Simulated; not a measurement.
**Rb: stress in a strained cell**

Aim: deform Rb (equal xx and yy strain of -1 %) and compute stress, forces and field gradients with LAPW, PAW and all-electron datasets made for the crystal.

Program: an electronic-structure code. Level of theory: DFT PBEsol, scalar-relativistic. These are calculated values, not measurements.

## 1. The system as given

It takes space group Im-3m (No. 229, cubic). Conventional cell: a = 5.612 Å, b = 5.612 Å, c = 5.612 Å, α = 90.00°, β = 90.00°, γ = 90.00°.

As a file:

```xyz
1
Lattice="-2.8060 2.8060 2.8060 2.8060 -2.8060 2.8060 2.8060 2.8060 -2.8060" Properties=species:S:1:pos:R:3 pbc="T T T"
Rb    0.0000    0.0000    0.0000
```

## 2. After the deformation

Space group Im-3m before, I4/mmm after.

## 3. All-electron LAPW

input.yaml reads:

```yaml
crystal:
  lattice:
    - [-2.77794, 2.77794, 2.806]
    - [2.77794, -2.77794, 2.806]
    - [2.77794, 2.77794, -2.806]
  atoms:
    - { symbol: Rb, position: [0.0, 0.0, 0.0] }
kpoints:
  mp_grid: { grid: [8, 8, 8] }
  band_path:
    path:
      - [0.0, 0.0, 0.0]
      - [0.0, 0.0, 0.5]
      - [0.25, 0.25, 0.25]
      - [0.0, 0.5, 0.0]
      - [0.0, 0.0, 0.0]
      - [0.5, 0.5, -0.5]
      - [0.495025, 0.504975, -0.495025]
      - [-0.495025, 0.495025, 0.495025]
      - [0.0, 0.0, 0.0]
    npoints: 5
scf:
  occupations: { method: fermi_dirac, width: 0.05 }
hamiltonian:
  xc: pbesol
  pseudopotentials: { kind: all_electron, lapw: { basis_error: 0.001 } }
output:
  forces: true
  stress: true
  eigenvalues: true
```

Started as:

```bash
$ dft run input.yaml --threads 1 --pin off --max-ram 3072MiB --backend cpu --events-out ev --progress --plain --runs-dir out
```

Log, shortened:

```text
LAPW: plane waves up to 3.712 Å⁻¹, error target 1.0e-3 eV per atom; small_component_spin mean_spin; Rb in spheres of 2.414 Å, 9 of its electrons in bands, Dirac shells []
[...]
Pseudopotentials: kind: all_electron
Pseudopotential: Rb, LAPW, valence charge 9, Koelling and Harmon's equation, gaussian nucleus
Functional definition: PBEsol
[...]
Crystal: 1 atoms, lattice volume = 86.615 Å³
Basis set: ecut = 52.51141952367403 eV, 79 PW (Γ), exchange–correlation at level 2
Bands: 9, of which v1, the nominal top of the filled ones, is band 5 counted from 1 (4 counted from 0)
Symmetry: 16 space group operations
Space group: I4/mmm (ITA 139), of the structure as read, at distance tolerance 4.4e-5 Å
k-points: 59 of 512
[...]
SCF iter   1: F=—  HF=-81072.273607 eV  |F-HF|=—  |Δ(HF+E_count)|=         —  Δρ=1.09e-3  dr2=2.27e-3  ethr=2.53e-5  ⟨swp⟩=4.3  Hψ=4467  notcnv=0
[...]
SCF iter   7: F=-81072.273063 eV  HF=-81072.273063 eV  |F-HF|=7.35e-9  |Δ(HF+E_count)|=   6.76e-8  Δρ=2.94e-6  dr2=1.34e-8  ethr=5.71e-9  ⟨swp⟩=2.0  Hψ=1812  notcnv=0
[...]
NSCF: frozen V_eff on 41 k-points
SCF converged after 7 iterations
Free energy (F): -81072.273063 eV
[...]
E sigma→0 (E₀):  -81072.267711 eV
Entropy (-TS):   -0.010703 eV (-10.703 meV/atom)
Fermi energy:    2.729861 eV
[...]
--- Forces (eV/Å), atoms counted from 1 ---
  atom   1  Rb    -0.00000000     0.00000000     0.00000000
[...]
--- Stress (GPa, compression-positive) ---
       -0.000389       0.000000       0.000000
        0.000000      -0.000389      -0.000000
        0.000000      -0.000000       0.005773
  P = ⅓ Tr σ = 0.0017 GPa (0.017 kbar)
--- Band table (eV; the first three rows and the last of 59) ---
  k-point 0: bands = ["-26.1179", "-10.1576", "-10.1576", "-10.1576", "0.6679", "6.4188", "6.4188", "6.4713", "7.3808"]
[...]
```

Run time: 2.4 s. Hardware: 1 thread of Intel Xeon Platinum 8488C (Sapphire Rapids), shared host; peak memory 0.24 GiB.

This run gives: pressure 0.00 GPa; no gap.

## 4. PAW with frozen cores

input.yaml reads:

```yaml
crystal:
  lattice:
    - [-2.77794, 2.77794, 2.806]
    - [2.77794, -2.77794, 2.806]
    - [2.77794, 2.77794, -2.806]
  atoms:
    - { symbol: Rb, position: [0.0, 0.0, 0.0] }
kpoints:
  mp_grid: { grid: [8, 8, 8] }
scf:
  occupations: { method: fermi_dirac, width: 0.05 }
hamiltonian:
  xc: pbesol
  pseudopotentials: { kind: paw }
output:
  forces: true
  stress: true
  eigenvalues: true
  efg: { contact_densities: true }
```

Started as:

```bash
$ dft run input.yaml --threads 1 --pin off --max-ram 3072MiB --backend cpu --events-out ev --progress --plain --runs-dir out
```

Log, shortened:

```text
Rb: output.efg is read without spin–orbit coupling, which moves field gradients at and beside such atoms by some per cent and up to a factor of two; PAW files take it under magnetization.noncollinear and magnetization.spin_orbit
[...]
Pseudopotentials: kind: paw
Pseudopotential: Rb, paw, valence charge 9, recommended cutoff 420 eV (normal)
[... 1 set-up line as earlier in the session ...]
[...]
Crystal: 1 atoms, lattice volume = 86.615 Å³
Basis set: ecut = 420 eV, 1721 PW (Γ), exchange–correlation on 72×72×72 points (8 copies of the dense FFT grid, shifted against one another)
Bands: 9, of which v1, the nominal top of the filled ones, is band 5 counted from 1 (4 counted from 0)
[... 2 set-up lines as earlier in the session ...]
k-points: 59 of 512
[...]
SCF converged after 6 iterations
Free energy (F): -3216.991490 eV
[...]
E sigma→0 (E₀):  -3216.986139 eV
Entropy (-TS):   -0.010703 eV (-10.703 meV/atom)
Fermi energy:    2.103273 eV
[...]
--- Forces (eV/Å), atoms counted from 1 ---
  atom   1  Rb     0.00000000     0.00000000     0.00000000
[...]
--- Stress (GPa, compression-positive) ---
       -0.000983       0.000000       0.000000
        0.000000      -0.000983       0.000000
        0.000000       0.000000       0.005172
  P = ⅓ Tr σ = 0.0011 GPa (0.011 kbar)
--- PAW observables at the nuclei: V_zz in 10²¹ V/m², potentials from the cell's mean, atoms counted from 1 ---
  atom   1  Rb V_zz =    -0.012132   η = 0.0000   by run symmetry: allowed
            electrostatic potential = -5298.927957 V   contact ρ = 361354.370649 e/Å³
--- Band table (eV; the first three rows and the last of 59) ---
  k-point 0: bands = ["-26.7445", "-10.7839", "-10.7839", "-10.7838", "0.0413", "5.7923", "5.7923", "5.8447", "6.7545"]
[...]
```

It took 2.4 s on 1 thread of Intel Xeon Platinum 8488C (Sapphire Rapids), shared host; peak memory 0.42 GiB.

Read from it: pressure 0.00 GPa; no gap.

## 5. All-electron PAW on datasets made for the crystal

input.yaml, as its differences from that of step 4:

```diff
@@ -13,3 +13,3 @@
   xc: pbesol
-  pseudopotentials: { kind: paw }
+  pseudopotentials: { kind: all_electron, datasets: crystal }
 output:
```

Started as:

```bash
$ dft run input.yaml --threads 1 --pin off --max-ram 3072MiB --backend cpu --events-out ev --progress --plain --runs-dir out
```

Log, shortened:

```text
[...]
Rb: output.efg is read without spin–orbit coupling, which moves field gradients at and beside such atoms by some per cent and up to a factor of two; PAW files take it under magnetization.noncollinear and magnetization.spin_orbit
[...]
[... 1 set-up line as earlier in the session ...]
Pseudopotential: Rb, paw, valence charge 9, recommended cutoff 180 eV (normal), Koelling and Harmon's equation, gaussian nucleus
[... 1 set-up line as earlier in the session ...]
[...]
Crystal: 1 atoms, lattice volume = 86.615 Å³
Basis set: ecut = 180 eV, 459 PW (Γ), exchange–correlation on 48×48×48 points (8 copies of the dense FFT grid, shifted against one another)
Bands: 9, of which v1, the nominal top of the filled ones, is band 5 counted from 1 (4 counted from 0)
[... 2 set-up lines as earlier in the session ...]
k-points: 59 of 512
[...]
In the spheres:  the bands' charges fall short by 1.4e-6 e at most (sound up to 1e-3)
Fermi energy:    2.729618 eV
[...]
  The terms above E_closure are by the made datasets' own strengths, without shells solved beside the bands.
--- Forces (eV/Å), atoms counted from 1 ---
  atom   1  Rb     0.00000000     0.00000000    -0.00000000
[...]
--- Stress (GPa, compression-positive) ---
       -0.001161       0.000000       0.000000
        0.000000      -0.001161       0.000000
        0.000000       0.000000       0.004979
  P = ⅓ Tr σ = 0.0009 GPa (0.009 kbar)
--- PAW observables at the nuclei: V_zz in 10²¹ V/m², potentials from the cell's mean, atoms counted from 1 ---
  atom   1  Rb V_zz =    -0.012010   η = 0.0000   by run symmetry: allowed
            electrostatic potential = -5297.054634 V   contact ρ = 361423.300415 e/Å³
--- Band table (eV; the first three rows and the last of 59) ---
  k-point 0: bands = ["-26.1178", "-10.1576", "-10.1576", "-10.1576", "0.6677", "6.4184", "6.4184"]
[...]
```

Wall time 3.9 s (1 thread of Intel Xeon Platinum 8488C (Sapphire Rapids), shared host); peak memory 0.37 GiB.

This run gives: pressure 0.00 GPa; no gap.

## 6. Stress and forces compared

Stress (GPa, compression positive):

```tsv
method	xx	yy	zz	yz	xz	xy
LAPW	0.00	0.00	0.01	0.00	0.00	0.00
PAW	0.00	0.00	0.01	0.00	0.00	0.00
crystal datasets	0.00	0.00	0.00	0.00	0.00	0.00
```

| method | pressure (GPa) | Vzz Rb (10²¹ V/m²) | SCF cycles, all passes |
| --- | --- | --- | --- |
| LAPW | 0.00 | – | 7 |
| PAW | 0.00 | -0.01 | 6 |
| crystal datasets | 0.00 | -0.01 | 8 |

## 7. Summary of results

```
                                 quantity                                           value
                                 pressure  LAPW 0.00, PAW 0.00, crystal datasets 0.00 GPa
largest shear or deviatoric stress (LAPW)                                        0.00 GPa
```

What this shows: The largest part of the stress beyond the pressure is 0.00 GPa in size, in the zz component. No run of the undeformed cell stands beside it, so the pressure holds what the given cell had before the change. PAW: stress within 0.01 GPa of LAPW. Crystal datasets: stress within 0.01 GPa of LAPW.
